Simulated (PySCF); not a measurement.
# HfF4: a look at the electrons, part 3 of 3

Aim: take HfF4 and analyse its density (charges, bond critical points, surface potential), see where an electron leaves and enters and measure its response to a uniform field.

PySCF 2.14.0; Gaussian basis, gas phase. The steps go on from the part before.

### 5 Response to an electric field (wB97X/def2-tzvp)

Contents of input.py:

```python
import numpy as np
from pyscf import gto, scf, dft
from pyscf.scf import atom_ks, atom_hf
from scipy.linalg import block_diag

def solve(mol, dm0=None, hcore=None):
    mf = (dft.UKS if mol.spin else dft.RKS)(mol, xc='wb97x')
    mf.grids.level = 3
    mf = mf.density_fit(auxbasis='def2-universal-jkfit')
    mf.conv_tol, mf.max_cycle = 1e-8, 80
    if hcore is not None:
        mf.get_hcore = lambda *args: hcore
    mf.kernel(dm0)
    if not mf.converged:
        mf = mf.newton().run(mf.mo_coeff, mf.mo_occ, max_cycle=30)
    assert mf.converged, 'SCF not converged'
    return mf

mol = gto.M(atom='''
F     -1.24110    -0.81974    -1.05131
Hf     0.00007     0.00013    -0.00040
F      1.24090     0.82228    -1.04882
F      0.82220    -1.24071     1.04989
F     -0.82257     1.23716     1.05340
''', basis='def2-tzvp', ecp={'Hf': 'def2-tzvp'}, charge=0, spin=0, verbose=4)
field = np.array([0.004, 0.0, 0.0])  # atomic units
mol.set_common_orig(mol.atom_charges() @ mol.atom_coords() / mol.atom_charges().sum())
mf = solve(mol)
out = dict(dm0=mf.make_rdm1(), d0=mf.dip_moment(unit='AU'), e0=mf.e_tot)
for name, sign in (('p', 1), ('m', -1)):
    h = mf.get_hcore() + sign * np.einsum('x,xij->ij', field, mol.intor('int1e_r'))
    mi = solve(mol, mf.make_rdm1(), h)
    out.update({'dm' + name: mi.make_rdm1(), 'd' + name: mi.dip_moment(unit='AU'), 'e' + name: mi.e_tot})
# spherically averaged free atoms, for the promolecule
atom_ks.AtomSphAverageRKS.init_guess_by_vsap = lambda self, mol=None: self.init_guess_by_minao(mol)  # core potentials
atm = atom_ks.get_atm_nrks(mol, xc='wb97x')
pro = block_diag(*[(atm[a[0]][2] * atm[a[0]][3]) @ atm[a[0]][2].T for a in mol._atom])
np.savez('result.npz', pro=pro, **out)
```

Run with:

```bash
$ OMP_NUM_THREADS=1 python input.py
```

What it wrote:

```text
[ENV] PYSCF_TMPDIR <dir>
[ENV] PYSCF_MAX_MEMORY 2200
[INPUT] verbose = 4
[INPUT] num. atoms = 5
[INPUT] num. electrons = 48
[INPUT] charge = 0
[INPUT] spin (= nelec alpha-beta = 2S) = 0
[INPUT] symmetry False subgroup None
[INPUT] Mole.unit = angstrom
[INPUT] Symbol           X                Y                Z      unit          X                Y                Z       unit  Magmom
[INPUT]  1 F     -1.241100000000  -0.819740000000  -1.051310000000 AA   -2.345339093198  -1.549084093351  -1.986687972016 Bohr   0.0
[INPUT]  2 Hf     0.000070000000   0.000130000000  -0.000400000000 AA    0.000132280829   0.000245664396  -0.000755890450 Bohr   0.0
[INPUT]  3 F      1.240900000000   0.822280000000  -1.048820000000 AA    2.344961147973   1.553883997707  -1.981982553966 Bohr   0.0
[INPUT]  4 F      0.822200000000  -1.240710000000   1.049890000000 AA    1.553732819617  -2.344602100009   1.984004560920 Bohr   0.0
[INPUT]  5 F     -0.822570000000   1.237160000000   1.053400000000 AA   -1.554432018283   2.337893572267   1.990637499617 Bohr   0.0

nuclear repulsion = 211.992455018437
number of shells = 58
number of NR pGTOs = 246
number of NR cGTOs = 164
basis = def2-tzvp
ecp = {'Hf': 'def2-tzvp'}

******** <class 'pyscf.df.df_jk.DFRKS'> ********
method = DFRKS
initial guess = minao
damping factor = 0
level_shift factor = 0
DIIS = <class 'pyscf.scf.diis.CDIIS'>
diis_start_cycle = 1
diis_space = 8
diis_damp = 0
SCF conv_tol = 1e-08
SCF conv_tol_grad = None
SCF max_cycles = 80
direct_scf = False
XC library pyscf.dft.libxc version 7.0.0
    S. Lehtola, C. Steigemann, M. J.T. Oliveira, and M. A.L. Marques.,  SoftwareX 7, 1–5 (2018)
XC functionals = wb97x
    J.-D. Chai and M. Head-Gordon.,  J. Chem. Phys. 128, 084106 (2008)
radial grids:
    Treutler-Ahlrichs [JCP 102, 346 (1995); DOI:10.1063/1.469408] (M4) radial grids

becke partition: Becke, JCP 88, 2547 (1988); DOI:10.1063/1.454033
pruning grids: <function nwchem_prune at 0x78cfda64f600>
grids dens level: 3
symmetrized grids: False
atomic radii adjust function: <function treutler_atomic_radii_adjust at 0x78cfda64fba0>
small_rho_cutoff = 0
Set gradient conv threshold to 0.0001
Initial guess from minao.
tot grids = 80840
******** <class 'pyscf.df.df.DF'> ********
auxbasis = def2-universal-jkfit
******** <class 'pyscf.df.df.DF'> ********
auxbasis = auxmol.basis = def2-universal-jkfit
init E= -427.854283158065
  HOMO = -0.73880767939226  LUMO = -0.205593755990208  gap/eV = 14.50949
cycle= 1 E= -447.642126607979  delta_E= -19.8  |g|= 1.17  |ddm|= 8.06
  HOMO = -0.4117967846184  LUMO = 0.0523977181624531  gap/eV = 12.63138
cycle= 2 E= -447.530308421891  delta_E= 0.112  |g|= 1.53  |ddm|= 1.03
  HOMO = -0.532051718047542  LUMO = 0.0461654836267265  gap/eV = 15.73409
cycle= 3 E= -447.842634535419  delta_E= -0.312  |g|= 0.0462  |ddm|= 0.61
  HOMO = -0.542415723076806  LUMO = 0.0411826267173474  gap/eV = 15.88052
cycle= 4 E= -447.843177989676  delta_E= -0.000543  |g|= 0.0217  |ddm|= 0.0614
  HOMO = -0.542153402456165  LUMO = 0.0420320097584543  gap/eV = 15.89649
cycle= 5 E= -447.843273854185  delta_E= -9.59e-05  |g|= 0.00262  |ddm|= 0.0228
  HOMO = -0.542643770447229  LUMO = 0.0418533521646012  gap/eV = 15.90498
cycle= 6 E= -447.843278160318  delta_E= -4.31e-06  |g|= 0.00068  |ddm|= 0.00658
  HOMO = -0.542608780312797  LUMO = 0.0418553094165226  gap/eV = 15.90408
cycle= 7 E= -447.843278361391  delta_E= -2.01e-07  |g|= 0.000395  |ddm|= 0.00139
  HOMO = -0.542603275920731  LUMO = 0.0418581007752508  gap/eV = 15.90400
cycle= 8 E= -447.843278386485  delta_E= -2.51e-08  |g|= 0.000104  |ddm|= 0.000276
  HOMO = -0.542599035739502  LUMO = 0.0418597888006254  gap/eV = 15.90393
cycle= 9 E= -447.843278388487  delta_E= -2e-09  |g|= 7.69e-06  |ddm|= 7.82e-05
  HOMO = -0.542600335914831  LUMO = 0.04185972083555  gap/eV = 15.90397
Extra cycle  E= -447.843278388518  delta_E= -3.14e-11  |g|= 4.61e-06  |ddm|= 1.28e-05
converged SCF energy = -447.843278388518
Dipole moment(X, Y, Z, A.U.):  0.00120,  0.00218, -0.00517

******** <class 'pyscf.df.df_jk.DFRKS'> ********
method = DFRKS
initial guess = minao
damping factor = 0
level_shift factor = 0
DIIS = <class 'pyscf.scf.diis.CDIIS'>
diis_start_cycle = 1
diis_space = 8
diis_damp = 0
SCF conv_tol = 1e-08
SCF conv_tol_grad = None
SCF max_cycles = 80
direct_scf = False
XC library pyscf.dft.libxc version 7.0.0
    S. Lehtola, C. Steigemann, M. J.T. Oliveira, and M. A.L. Marques.,  SoftwareX 7, 1–5 (2018)
XC functionals = wb97x
    J.-D. Chai and M. Head-Gordon.,  J. Chem. Phys. 128, 084106 (2008)
radial grids:
    Treutler-Ahlrichs [JCP 102, 346 (1995); DOI:10.1063/1.469408] (M4) radial grids

becke partition: Becke, JCP 88, 2547 (1988); DOI:10.1063/1.454033
pruning grids: <function nwchem_prune at 0x78cfda64f600>
grids dens level: 3
symmetrized grids: False
atomic radii adjust function: <function treutler_atomic_radii_adjust at 0x78cfda64fba0>
small_rho_cutoff = 0
Overwritten attributes  get_hcore  of <class 'pyscf.df.df_jk.DFRKS'>
Set gradient conv threshold to 0.0001
tot grids = 80840
******** <class 'pyscf.df.df.DF'> ********
auxbasis = def2-universal-jkfit
******** <class 'pyscf.df.df.DF'> ********
auxbasis = auxmol.basis = def2-universal-jkfit
init E= -447.843283206445
  HOMO = -0.536680528518132  LUMO = 0.0407339055442577  gap/eV = 15.71225
cycle= 1 E= -447.843468442122  delta_E= -0.000185  |g|= 0.015  |ddm|= 0.0356
  HOMO = -0.541032096563852  LUMO = 0.0410966237477979  gap/eV = 15.84053
cycle= 2 E= -447.843467685082  delta_E= 7.57e-07  |g|= 0.0172  |ddm|= 0.014
  HOMO = -0.53923696389932  LUMO = 0.0410194589621682  gap/eV = 15.78958
cycle= 3 E= -447.843508054722  delta_E= -4.04e-05  |g|= 0.00155  |ddm|= 0.00648
  HOMO = -0.539332021890019  LUMO = 0.0410048501165328  gap/eV = 15.79177
cycle= 4 E= -447.843508544655  delta_E= -4.9e-07  |g|= 0.000434  |ddm|= 0.00116
  HOMO = -0.539338629848565  LUMO = 0.0410080179891672  gap/eV = 15.79204
cycle= 5 E= -447.843508613822  delta_E= -6.92e-08  |g|= 7.95e-05  |ddm|= 0.000747
  HOMO = -0.539346832478491  LUMO = 0.0410077004514697  gap/eV = 15.79225
cycle= 6 E= -447.843508615646  delta_E= -1.82e-09  |g|= 3.74e-05  |ddm|= 0.000105
  HOMO = -0.539341334530972  LUMO = 0.0410076928532916  gap/eV = 15.79210
Extra cycle  E= -447.84350861566  delta_E= -1.32e-11  |g|= 4.48e-05  |ddm|= 3.98e-05
converged SCF energy = -447.84350861566
Dipole moment(X, Y, Z, A.U.):  0.11391,  0.00217, -0.00530

******** <class 'pyscf.df.df_jk.DFRKS'> ********
method = DFRKS
initial guess = minao
damping factor = 0
level_shift factor = 0
DIIS = <class 'pyscf.scf.diis.CDIIS'>
diis_start_cycle = 1
diis_space = 8
diis_damp = 0
SCF conv_tol = 1e-08
SCF conv_tol_grad = None
SCF max_cycles = 80
direct_scf = False
XC library pyscf.dft.libxc version 7.0.0
    S. Lehtola, C. Steigemann, M. J.T. Oliveira, and M. A.L. Marques.,  SoftwareX 7, 1–5 (2018)
XC functionals = wb97x
    J.-D. Chai and M. Head-Gordon.,  J. Chem. Phys. 128, 084106 (2008)
radial grids:
    Treutler-Ahlrichs [JCP 102, 346 (1995); DOI:10.1063/1.469408] (M4) radial grids

becke partition: Becke, JCP 88, 2547 (1988); DOI:10.1063/1.454033
pruning grids: <function nwchem_prune at 0x78cfda64f600>
grids dens level: 3
symmetrized grids: False
atomic radii adjust function: <function treutler_atomic_radii_adjust at 0x78cfda64fba0>
small_rho_cutoff = 0
Set gradient conv threshold to 0.0001
tot grids = 80840
******** <class 'pyscf.df.df.DF'> ********
auxbasis = def2-universal-jkfit
******** <class 'pyscf.df.df.DF'> ********
auxbasis = auxmol.basis = def2-universal-jkfit
init E= -447.843273570589
  HOMO = -0.536619698222265  LUMO = 0.0407189812523647  gap/eV = 15.71019
cycle= 1 E= -447.843458807403  delta_E= -0.000185  |g|= 0.015  |ddm|= 0.0356
  HOMO = -0.540994788144504  LUMO = 0.0410843679739159  gap/eV = 15.83918
cycle= 2 E= -447.84345805124  delta_E= 7.56e-07  |g|= 0.0172  |ddm|= 0.014
  HOMO = -0.539186065714941  LUMO = 0.0410067182767371  gap/eV = 15.78785
cycle= 3 E= -447.843498417048  delta_E= -4.04e-05  |g|= 0.00155  |ddm|= 0.00648
  HOMO = -0.539281627425899  LUMO = 0.0409919386447868  gap/eV = 15.79005
cycle= 4 E= -447.843498907009  delta_E= -4.9e-07  |g|= 0.000434  |ddm|= 0.00116
  HOMO = -0.539288212417572  LUMO = 0.0409951352316753  gap/eV = 15.79031
cycle= 5 E= -447.843498976175  delta_E= -6.92e-08  |g|= 8e-05  |ddm|= 0.000747
  HOMO = -0.53929653860537  LUMO = 0.0409948163229039  gap/eV = 15.79053
cycle= 6 E= -447.843498978006  delta_E= -1.83e-09  |g|= 3.8e-05  |ddm|= 0.000106
  HOMO = -0.53929092638592  LUMO = 0.0409948084162153  gap/eV = 15.79038
Extra cycle  E= -447.843498978015  delta_E= -9.09e-12  |g|= 4.55e-05  |ddm|= 4.02e-05
converged SCF energy = -447.843498978015
Dipole moment(X, Y, Z, A.U.): -0.11150,  0.00218, -0.00530
Spherically averaged atomic KS for {'Hf', 'F'}

******** <class 'pyscf.scf.atom_ks.AtomSphAverageRKS'> ********
method = AtomSphAverageRKS
initial guess = vsap
damping factor = 0
level_shift factor = 0
diis_start_cycle = 1
diis_space = 12
SCF conv_tol = 1e-09
SCF conv_tol_grad = None
SCF max_cycles = 50
direct_scf = True
direct_scf_tol = 1e-13
XC library pyscf.dft.libxc version 7.0.0
    S. Lehtola, C. Steigemann, M. J.T. Oliveira, and M. A.L. Marques.,  SoftwareX 7, 1–5 (2018)
XC functionals = wb97x
    J.-D. Chai and M. Head-Gordon.,  J. Chem. Phys. 128, 084106 (2008)
radial grids:
    Treutler-Ahlrichs [JCP 102, 346 (1995); DOI:10.1063/1.469408] (M4) radial grids

becke partition: Becke, JCP 88, 2547 (1988); DOI:10.1063/1.454033
pruning grids: <function nwchem_prune at 0x78cfda64f600>
grids dens level: 3
symmetrized grids: False
atomic radii adjust function: <function treutler_atomic_radii_adjust at 0x78cfda64fba0>
User specified grid scheme (100, 434)
small_rho_cutoff = 0
Set gradient conv threshold to 3.16228e-05
tot grids = 25232
init E= 112.430145449995
cycle= 1 E= 112.426088491237  delta_E= -0.00406  |g|=    0  |ddm|= 0.0464
cycle= 2 E= 112.426081132817  delta_E= -7.36e-06  |g|=    0  |ddm|= 0.00631
cycle= 3 E= 112.426080889299  delta_E= -2.44e-07  |g|=    0  |ddm|= 0.00119
cycle= 4 E= 112.426080846098  delta_E= -4.32e-08  |g|=    0  |ddm|= 0.000569
cycle= 5 E= 112.426080786137  delta_E= -6e-08  |g|=    0  |ddm|= 0.000283
cycle= 6 E= 112.426080785418  delta_E= -7.19e-10  |g|=    0  |ddm|= 7.45e-05
Extra cycle  E= 112.426080784992  delta_E= -4.26e-10  |g|=    0  |ddm|= 5.81e-05
Atomic HF for atom  F  converged. SCF energy = 112.426080784992

******** <class 'pyscf.scf.atom_ks.AtomSphAverageRKS'> ********
method = AtomSphAverageRKS
initial guess = vsap
damping factor = 0
level_shift factor = 0
diis_start_cycle = 1
diis_space = 12
SCF conv_tol = 1e-09
SCF conv_tol_grad = None
SCF max_cycles = 50
direct_scf = True
direct_scf_tol = 1e-13
XC library pyscf.dft.libxc version 7.0.0
    S. Lehtola, C. Steigemann, M. J.T. Oliveira, and M. A.L. Marques.,  SoftwareX 7, 1–5 (2018)
XC functionals = wb97x
    J.-D. Chai and M. Head-Gordon.,  J. Chem. Phys. 128, 084106 (2008)
radial grids:
    Treutler-Ahlrichs [JCP 102, 346 (1995); DOI:10.1063/1.469408] (M4) radial grids

becke partition: Becke, JCP 88, 2547 (1988); DOI:10.1063/1.454033
pruning grids: <function nwchem_prune at 0x78cfda64f600>
grids dens level: 3
symmetrized grids: False
atomic radii adjust function: <function treutler_atomic_radii_adjust at 0x78cfda64fba0>
User specified grid scheme (100, 434)
small_rho_cutoff = 0
Set gradient conv threshold to 3.16228e-05
tot grids = 23792
init E= 181.369246346511
cycle= 1 E= 164.386134415962  delta_E=  -17  |g|=    0  |ddm|= 3.82
cycle= 2 E= 164.369114688016  delta_E= -0.017  |g|=    0  |ddm|= 0.94
cycle= 3 E= 164.353815470015  delta_E= -0.0153  |g|=    0  |ddm|= 0.406
cycle= 4 E= 164.353210215162  delta_E= -0.000605  |g|=    0  |ddm|= 0.203
cycle= 5 E= 164.352557779522  delta_E= -0.000652  |g|=    0  |ddm|= 0.0764
cycle= 6 E= 164.352543469045  delta_E= -1.43e-05  |g|=    0  |ddm|= 0.0331
cycle= 7 E= 164.352529298703  delta_E= -1.42e-05  |g|=    0  |ddm|= 0.011
cycle= 8 E= 164.352528888837  delta_E= -4.1e-07  |g|=    0  |ddm|= 0.00583
cycle= 9 E= 164.352528509214  delta_E= -3.8e-07  |g|=    0  |ddm|= 0.00179
cycle= 10 E= 164.352528495183  delta_E= -1.4e-08  |g|=    0  |ddm|= 0.0011
cycle= 11 E= 164.352528482692  delta_E= -1.25e-08  |g|=    0  |ddm|= 0.000324
cycle= 12 E= 164.352528482162  delta_E= -5.3e-10  |g|=    0  |ddm|= 0.000215
Extra cycle  E= 164.35252848192  delta_E= -2.42e-10  |g|=    0  |ddm|= 8.51e-05
Atomic HF for atom  Hf  converged. SCF energy = 164.35252848192
```

Run time: 20 s. Hardware: 1 thread of Intel Xeon 6975P-C (Granite Rapids), shared host; peak memory 0.79 GiB.

### 6 What the saved matrices give

Change of the density in a field of 0.21 V/Å.

The induced dipole is 0.29 D (along the field); α along this axis, from the fields in both directions, is 28 bohr³ (4.2 Å³).

Electrons gather most on F1 (Hirshfeld charge changes by −0.006 e) and leave F3 most (+0.007 e); 0.031 electrons are displaced in all.

### 7 Outcome

What follows sums up all 3 parts.

```
                                        quantity            value
                 dipole moment (wB97X/def2-tzvp)           0.01 D
                    HOMO, LUMO (wB97X/def2-tzvp)  -14.77, 1.14 eV
polarisability along the field (wB97X/def2-tzvp)       28.2 bohr³
```

What this shows: At wB97X/def2-tzvp: The highest Hirshfeld charge is on Hf2 (+1.04 e), the lowest on F1, F3, F4 and F5 (−0.26 e). All values hold at the given geometry, in the gas phase.
